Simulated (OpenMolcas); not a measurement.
# Mn³⁺ among point charges: CASSCF and CASPT2 levels and susceptibility

Aim: the splitting of the states of Mn³⁺ in the field of 6 point charges, its lowest levels with spin-orbit coupling and its magnetic susceptibility.

Method: state-averaged CASSCF and CASPT2, spin-orbit coupling by RASSI with atomic mean-field integrals. Code: OpenMolcas 26.06.

## Step 1: The atom as given

- Species: Mn³⁺ (manganese, Z = 25, 22 electrons)
- Basis: ANO-RCC-VDZP [5s4p2d1f], 34 functions
- Scalar Hamiltonian: DKH2, point nucleus
- Inactive shells: 1s 2s 2p 3s 3p
- Active space: 4 electrons in 5 orbitals (3d)
- Some configurations of this space: 3d⁴
- Orbitals: optimised for each spin and parity, averaged over all roots

The outer shells:

3d4
```
3d [↑ ][↑ ][↑ ][↑ ][  ]
```

The ion sits among 6 point charges of -2 e arranged as an octahedron (Oh), 1.73 Å from the ion.

Each step is its own input file, run in one work folder so that later steps find the files of earlier ones. Labels, J, g values, rates, χT and fits are worked out afterwards by a script from the matrices that RASSI stores. The input lists half of the charges; inversion (Group=XYZ) makes the rest.

## Step 2: GATEWAY and SEWARD: basis and integrals

Contents of a.inp:

```
&GATEWAY
Coord
1

Mn 0.0 0.0 0.0
Basis=ANO-RCC-VDZP
Group=XYZ
NoMove
AngMom=0.0 0.0 0.0
AMFI
XField
3 Angstrom 0
1.730000 0.000000 0.000000 -2.000000
0.000000 1.730000 0.000000 -2.000000
0.000000 0.000000 1.730000 -2.000000
&SEWARD
```

The run is started by

```sh
$ OMP_NUM_THREADS=1 MOLCAS_MEM=1689 MOLCAS_PROJECT=a pymolcas a.inp > a.log
```

Log:

```text
Basis set label: MN.ANO-RCC...5S4P2D1F.

      Electronic valence basis set:
      ------------------
      Associated Effective Charge  25.000000 au
      Associated Actual Charge     25.000000 au
      Nuclear Model: Point charge

      Shell  nPrim  nBasis  Cartesian Spherical Contaminant
         s      21       5        X
         p      15       4        X
         d      10       2                 X
         f       6       1                 X
                  Relativistic Douglas-Kroll-Hess integrals:
                    - DKH order of Hamiltonian: 2
                    - DKH order of Properties : 0
                  Atomic mean-field integrals
```

## Step 3: CASSCF: quintets of even parity, 5 roots

Contents of a.inp:

```
&RASSCF
FileOrb=start.orb
Symmetry=1
Spin=5
nActEl=4 0 0
Inactive=3 6
Ras2=5 0
CIRoot=5 5 1
SDav=5
CIMx=300
Iter=120 100
PrWF=0.3
OrbListing=Nothing
MaxOrb=0
>>> COPY $Project.JobIph JOB001
```

The run is started by

```sh
$ OMP_NUM_THREADS=1 MOLCAS_MEM=1689 MOLCAS_PROJECT=a pymolcas a.inp > a.log
```

start.orb holds the contracted functions of the basis, ordered by shell, or the orbitals of the step before.

Log, cut to the lines that bear on the results:

```text
[...]
      Number of active orbitals                  5
[...]
      Spin quantum number                      2.0
[...]
      Active orbitals                            5   0
[...]
      Number of CSFs                             5
      Number of root(s) required                 5
[...]
      Convergence after  8 iterations
[...]
      Natural orbitals and occupation numbers for root  1
      sym 1:   1.000000   1.000000   1.000000   1.000000   0.000000
      Natural orbitals and occupation numbers for root  2
      sym 1:   1.000000   1.000000  -0.000000   1.000000   1.000000
      Natural orbitals and occupation numbers for root  3
      sym 1:   1.000000   0.000000   1.000000   1.000000   1.000000
::    RASSCF root number  1 Total energy:  -1166.44289505
::    RASSCF root number  2 Total energy:  -1166.44289505
::    RASSCF root number  3 Total energy:  -1166.41058517
::    RASSCF root number  4 Total energy:  -1166.41058517
::    RASSCF root number  5 Total energy:  -1166.41058517
```

## Step 4: Reference wave functions, triplets of even parity, 45 roots

Contents of a.inp:

```
&RASSCF
FileOrb=start.orb
Symmetry=1
Spin=3
nActEl=4 0 0
Inactive=3 6
Ras2=5 0
CIRoot=45 45 1
SDav=45
CIMx=300
Iter=120 100
PrWF=0.3
OrbListing=Nothing
MaxOrb=0
>>> COPY $Project.JobIph JOB002
```

The run is started by

```sh
$ OMP_NUM_THREADS=1 MOLCAS_MEM=1689 MOLCAS_PROJECT=a pymolcas a.inp > a.log
```

Log, cut to the lines that bear on the results:

```text
[...]
      Number of active orbitals                  5
[...]
      Spin quantum number                      1.0
[...]
      Active orbitals                            5   0
[...]
      Number of CSFs                            45
      Number of root(s) required                45
[...]
      Convergence after  7 iterations
[...]
      Natural orbitals and occupation numbers for root  1
      sym 1:   1.854025   1.005474   0.101557   0.050214   0.988730
      Natural orbitals and occupation numbers for root  2
      sym 1:   0.077814   1.861610   0.067519   0.993773   0.999283
      Natural orbitals and occupation numbers for root  3
      sym 1:   0.110433   0.974475   0.043187   1.852508   1.019397
::    RASSCF root number  1 Total energy:  -1166.35826653
::    RASSCF root number  2 Total energy:  -1166.35826653
::    RASSCF root number  3 Total energy:  -1166.35826653
[...]
::    RASSCF root number 27 Total energy:  -1166.26607600
::    RASSCF root number 28 Total energy:  -1166.26404999
::    RASSCF root number 29 Total energy:  -1166.26404999
::    RASSCF root number 30 Total energy:  -1166.26404999
```

## Step 5: CASSCF: singlets of even parity, 50 roots

Contents of a.inp:

```
&RASSCF
FileOrb=start.orb
Symmetry=1
Spin=1
nActEl=4 0 0
Inactive=3 6
Ras2=5 0
CIRoot=50 50 1
SDav=50
CIMx=300
Iter=120 100
PrWF=0.3
OrbListing=Nothing
MaxOrb=0
>>> COPY $Project.JobIph JOB003
```

The run is started by

```sh
$ OMP_NUM_THREADS=1 MOLCAS_MEM=1689 MOLCAS_PROJECT=a pymolcas a.inp > a.log
```

Log, cut to the lines that bear on the results:

```text
[...]
      Number of active orbitals                  5
[...]
      Spin quantum number                      0.0
[...]
      Active orbitals                            5   0
[...]
      Number of CSFs                            50
      Number of root(s) required                50
[...]
      Convergence after  7 iterations
[...]
      Natural orbitals and occupation numbers for root  1
      sym 1:   0.893148   1.826477   0.055860   1.099215   0.125299
      Natural orbitals and occupation numbers for root  2
      sym 1:   1.078436   0.911355   0.055563   1.828761   0.125885
      Natural orbitals and occupation numbers for root  3
      sym 1:   1.771168   0.998196   0.130301   0.991263   0.109071
::    RASSCF root number  1 Total energy:  -1166.30546693
::    RASSCF root number  2 Total energy:  -1166.30546693
::    RASSCF root number  3 Total energy:  -1166.30546693
[...]
::    RASSCF root number 27 Total energy:  -1166.20274294
::    RASSCF root number 28 Total energy:  -1166.18803495
::    RASSCF root number 29 Total energy:  -1166.18496597
::    RASSCF root number 30 Total energy:  -1166.18496597
```

## Step 6: RASSI: spin-orbit coupling between the states

Contents of a.inp:

```
&RASSI
NrOfJobIphs=3 5 45 50
1 2 3 4 5
1 2 3 4 5 6 7 8 9 10 11 12 13 14 15 16 17 18 19 20 21 22 23 24 25 26 27
28 29 30 31 32 33 34 35 36 37 38 39 40 41 42 43 44 45
1 2 3 4 5 6 7 8 9 10 11 12 13 14 15 16 17 18 19 20 21 22 23 24 25 26 27
28 29 30 31 32 33 34 35 36 37 38 39 40 41 42 43 44 45 46 47 48 49 50
IphNames
JOB001
JOB002
JOB003
EJob
SpinOrbit
DIPRint=1.0
SOCoupling=1000.0
Subsets=2
Property=9
'ANGMOM' 1 'ANGMOM' 2 'ANGMOM' 3 'MLTPL  1' 1 'MLTPL  1' 2 'MLTPL  1' 3
'AMFI' 1 'AMFI' 2 'AMFI' 3
SOProperty=3
'ANGMOM' 1 'ANGMOM' 2 'ANGMOM' 3
```

Log, cut to the lines that bear on the results:

```text
SPIN-FREE ENERGIES:
  (Shifted by EMIN (a.u.) =      -1166.4428950451)
 SF State       Relative EMIN(au)   Rel lowest level(eV)    D:o, cm**(-1)      L_eff
     1             0.0000000000        0.0000000000              0.0000         2.0
     2             0.0000000000        0.0000000000              0.0000         2.0
     3             0.0323098730        0.8791964334           7091.1975         2.0
     4             0.0323098730        0.8791964334           7091.1975         2.0
     5             0.0323098730        0.8791964334           7091.1975         2.0
     6             0.0846285106        2.3028590888          18573.8112         4.2
     7             0.0846285106        2.3028590888          18573.8112         4.2
     8             0.0846285106        2.3028590888          18573.8112         4.2
     9             0.1084078350        2.9499274715          23792.7696         4.9
    10             0.1084078350        2.9499274715          23792.7696         4.9
[...]
Eigenvalues of complex Hamiltonian:
   -----------------------------------
  (Shifted by EMIN (a.u.) =      -1166.4428950451)
 SO State       Relative EMIN(au)   Rel lowest level(eV)    D:o, cm**(-1)     J-value
     1            -0.0002743407        0.0000000000              0.0000         2.2
     2            -0.0002126728        0.0016780685             13.5345         2.5
     3            -0.0002126728        0.0016780685             13.5345         2.5
     4            -0.0002126728        0.0016780685             13.5345         1.5
     5            -0.0001512277        0.0033500763             27.0202         2.3
     6            -0.0001512277        0.0033500763             27.0202         2.3
     7            -0.0000979259        0.0048004911             38.7186         2.3
     8            -0.0000979259        0.0048004911             38.7186         2.3
     9            -0.0000979259        0.0048004911             38.7186         2.3
    10            -0.0000443451        0.0062584993             50.4782         2.4
    11             0.0314159235        0.8623360201           6955.2091         1.6
[...]
```

These steps: 16 s of run time, 1 thread of AMD EPYC 9R45 (Zen 5), shared host.

Spin-free states, with their symmetry labels:

```
state  degeneracy  E (cm-1)  free-ion L (%)
   5E           2         0         D (100)
  5T2           3      7091         D (100)
  3T1           3     18574          H (56)
   3E           2     23793          H (95)
  3T1           3     24594          H (44)
  3T2           3     25276          H (49)
  3A2           1     27298         F (100)
  3A1           1     28601         G (100)
  1T2           3     30162          G (50)
   1E           2     30929          I (82)
  3T1           3     30929          H (67)
   3E           2     32050          G (85)
  3T2           3     32301          H (46)
  3T1           3     34290          G (52)
  1A1           1     35001          G (43)
  1A2           1     35362          I (98)
  1T2           3     35683          I (60)
  1T1           3     37102          I (52)
  3T2           3     38807          G (77)
  3T1           3     39252          F (40)
   3E           2     40424          D (86)
   1E           2     41937          G (72)
  1T2           3     42425          I (88)
  3T2           3     42982          D (92)
```

With spin-orbit coupling:

```json
{"E (cm-1)": "0.0", "Degeneracy": "1", "Label": "A1", "2S+1": "5"}
{"E (cm-1)": "13.5", "Degeneracy": "3", "Label": "T1", "2S+1": "5"}
{"E (cm-1)": "27.0", "Degeneracy": "2", "Label": "E", "2S+1": "5"}
{"E (cm-1)": "38.7", "Degeneracy": "3", "Label": "T2", "2S+1": "5"}
{"E (cm-1)": "50.5", "Degeneracy": "1", "Label": "A2", "2S+1": "5"}
{"E (cm-1)": "6955", "Degeneracy": "3", "Label": "T2", "2S+1": "5"}
{"E (cm-1)": "6963", "Degeneracy": "3", "Label": "T1", "2S+1": "5"}
{"E (cm-1)": "6972", "Degeneracy": "1", "Label": "A1", "2S+1": "5"}
{"E (cm-1)": "7233", "Degeneracy": "3", "Label": "T1", "2S+1": "5"}
{"E (cm-1)": "7238", "Degeneracy": "2", "Label": "E", "2S+1": "5"}
{"E (cm-1)": "7409", "Degeneracy": "3", "Label": "T2", "2S+1": "5"}
{"E (cm-1)": "18412", "Degeneracy": "1", "Label": "A1", "2S+1": "3"}
{"E (cm-1)": "18532", "Degeneracy": "3", "Label": "T1", "2S+1": "3"}
{"E (cm-1)": "18674", "Degeneracy": "3", "Label": "T2", "2S+1": "3"}
{"E (cm-1)": "18688", "Degeneracy": "2", "Label": "E", "2S+1": "3"}
{"E (cm-1)": "23816", "Degeneracy": "3", "Label": "T2", "2S+1": "3"}
{"E (cm-1)": "23825", "Degeneracy": "3", "Label": "T1", "2S+1": "3"}
{"E (cm-1)": "24109", "Degeneracy": "1", "Label": "A1", "2S+1": "3"}
{"E (cm-1)": "24377", "Degeneracy": "3", "Label": "T1", "2S+1": "3"}
{"E (cm-1)": "24917", "Degeneracy": "2", "Label": "E", "2S+1": "3"}
{"E (cm-1)": "24920", "Degeneracy": "3", "Label": "T2", "2S+1": "3"}
{"E (cm-1)": "25194", "Degeneracy": "2", "Label": "E", "2S+1": "3"}
{"E (cm-1)": "25244", "Degeneracy": "3", "Label": "T1", "2S+1": "3"}
{"E (cm-1)": "25396", "Degeneracy": "3", "Label": "T2", "2S+1": "3"}
```

The table of states holds 24 of 43 computed; the rest, higher up, is left out.

Powder χT (cm³ K/mol): 0.55 at 2 K, 1.32 at 5 K, 2.06 at 10 K, 2.53 at 20 K, 2.77 at 50 K, 2.83 at 100 K, 2.85 at 150 K, 2.86 at 200 K, 2.87 at 250 K, 2.88 at 300 K.

Orbitals of the lowest block (energies include the constant potential of the surroundings):

```
shell     space  energy (hartree)  mean occupation  ⟨r²⟩ (bohr²)
   1s  inactive         -240.1804            2.000       0.00495
   2s  inactive          -27.2524            2.000        0.0910
   2p  inactive          -22.6090            6.000        0.0745
   3s  inactive           -1.5592            2.000         0.827
   3p  inactive           -0.1570            6.000         0.936
   3d      RAS2                              4.000          1.35
```

## Step 7: CASPT2: IPEA 0.25, imaginary shift 0.1 (closed shells correlated: 3s 3p)

Contents of a.inp:

```
>>> COPY JOB001 $Project.JobIph
&CASPT2
Multistate=5 1 2 3 4 5
NoMult
Frozen=2 3
IPEA=0.25
Imaginary=0.1
MaxIter=60
WThr=0.0 0.3 0.05
PrWF=0.5
NoMix
>>> COPY JOB002 $Project.JobIph
&CASPT2
Multistate=45 1 2 3 4 5 6 7 8 9 10 11 12 13 14 15 16 17 18 19 20 21 22
23 24 25 26 27 28 29 30 31 32 33 34 35 36 37 38 39 40 41 42 43 44 45
NoMult
Frozen=2 3
IPEA=0.25
Imaginary=0.1
MaxIter=60
WThr=0.0 0.3 0.05
PrWF=0.5
NoMix
>>> COPY JOB003 $Project.JobIph
&CASPT2
Multistate=50 1 2 3 4 5 6 7 8 9 10 11 12 13 14 15 16 17 18 19 20 21 22
23 24 25 26 27 28 29 30 31 32 33 34 35 36 37 38 39 40 41 42 43 44 45 46
47 48 49 50
NoMult
Frozen=2 3
IPEA=0.25
Imaginary=0.1
MaxIter=60
WThr=0.0 0.3 0.05
PrWF=0.5
NoMix
```

Log, cut to the lines that bear on the results:

```text
[...]
      Active orbitals                            5   0
[...]
      E2 (Variational):          -0.2656026025
      Total energy:           -1166.7084976476
[...]
::    CASPT2 Root  1     Total energy:  -1166.70849765
::    CASPT2 Root  2     Total energy:  -1166.70850936
[...]
::    CASPT2 Root 27     Total energy:  -1166.48685611
::    CASPT2 Root 28     Total energy:  -1166.46864066
::    CASPT2 Root 29     Total energy:  -1166.47524748
::    CASPT2 Root 30     Total energy:  -1166.47533796
```

This run: 5.1 s of run time, 1 thread of AMD EPYC 9R45 (Zen 5), shared host.

SS-CASPT2: lowest energy less the reference's lowest, -0.2656 hartree; reference weights 0.941 to 0.960.

Spin-free states, with their symmetry labels:

```
state  degeneracy  E (cm-1)  free-ion L (%)
   5E           2         0         D (100)
  5T2           3      7957         D (100)
  3T1           3     17083          H (56)
  3T1           3     21971          H (44)
   3E           2     22501          H (95)
  3T2           3     22920          H (49)
  3A2           1     24019         F (100)
  3A1           1     25407         G (100)
  1T2           3     27167          G (50)
   1E           2     28582          I (82)
   3E           2     28987          G (85)
  3T1           3     30000          H (67)
  1A1           1     30171          G (43)
  3T2           3     31312          H (46)
  3T1           3     31955          G (52)
  1T2           3     32626          I (60)
  1A2           1     33339          I (98)
  1T1           3     33981          I (52)
   3E           2     35950          D (86)
  3T2           3     36941          G (77)
   1E           2     37311          G (72)
  3T2           3     37891          D (92)
  3T1           3     38702          F (40)
  1A1           1     41241          S (56)
```

With spin-orbit coupling:

```tsv
E (cm-1)	Degeneracy	Label	2S+1
0	1	A1	5
13	3	T1	5
26	2	E	5
37	3	T2	5
48	1	A2	5
7820	3	T2	5
7820	3	T1	5
7830	1	A1	5
8090	3	T1	5
8100	2	E	5
8270	3	T2	5
16900	1	A1	3
17040	3	T1	3
17180	3	T2	3
17190	2	E	3
21500	1	A1	3
21750	3	T1	3
22270	3	T2	3
22300	2	E	3
22530	3	T1	3
22540	3	T2	3
22830	2	E	3
22890	3	T1	3
23030	3	T2	3
```

Powder χT (cm³ K/mol): 0.58 at 2 K, 1.38 at 5 K, 2.12 at 10 K, 2.57 at 20 K, 2.79 at 50 K, 2.85 at 100 K, 2.87 at 150 K, 2.88 at 200 K, 2.89 at 250 K, 2.89 at 300 K.

A ligand-field fit to the states below 45000 cm-1 gives 10Dq = 8282 cm-1, B = 981 cm-1 and C = 4218 cm-1 (C/B = 4.30), with a deviation of 722 cm-1.

## Step 8: The methods side by side

A. CASSCF
B. SS-CASPT2, IPEA 0.25, imaginary shift 0.1 (closed shells correlated: 3s 3p)

```
method  ground state  first state of that spin (cm-1)  first gap with spin-orbit (cm-1)  χT at 300 K
     A            5E                         5T2 7091                              13.5         2.88
     B            5E                         5T2 7957                              13.0         2.89
```

## Step 9: What came out

| quantity | value |
| --- | --- |
| method | SS-CASPT2, IPEA 0.25, imaginary shift 0.1 (closed shells correlated: 3s 3p) |
| spin-free ground state | 5E, 2-fold in its orbital part |
| first state of the same spin within the active space | 5T2 at 7960 cm⁻¹ |
| lowest level | 1-fold A1 |
| next level | 13.0 cm⁻¹ |
| χT at 300 K | 2.89 cm³ K/mol |
| effective moment at 300 K | 4.81 μB |

Cost by method:

```
                                              method  time of its own steps  time with the reference
                                           A. CASSCF                   16 s                     16 s
B. SS-CASPT2, IPEA 0.25, imaginary shift 0.1, +3s 3p                  5.1 s                     21 s
```

Times are of one thread on a shared host.

**Reading.** The spin-free ground state (5E) comes to 100 % from free-ion D terms and keeps the highest spin of the shell. χT at 300 K is 2.89, against 3.01 cm³ K/mol for the spin alone; near agreement at one temperature doesn't show that the orbital moment is quenched. An active space of the d shell alone favours high spin; real ions in strong fields can be low spin. A ligand-field fit to the states below 45000 cm-1 gives 10Dq = 8282 cm-1, B = 981 cm-1 and C = 4218 cm-1 (C/B = 4.30), with a deviation of 722 cm-1. CASPT2 does not keep the components of a term degenerate, and the means are used. An orbital doublet at a regular site is open to a Jahn-Teller distortion, which this geometry leaves out. The field of point charges can differ much from that of real complexes. With metal d orbitals alone active, the gaps between spin states are rough; where two lie within a few thousand cm-1, their order is open. This is an electrostatic model: the charges have no orbitals.
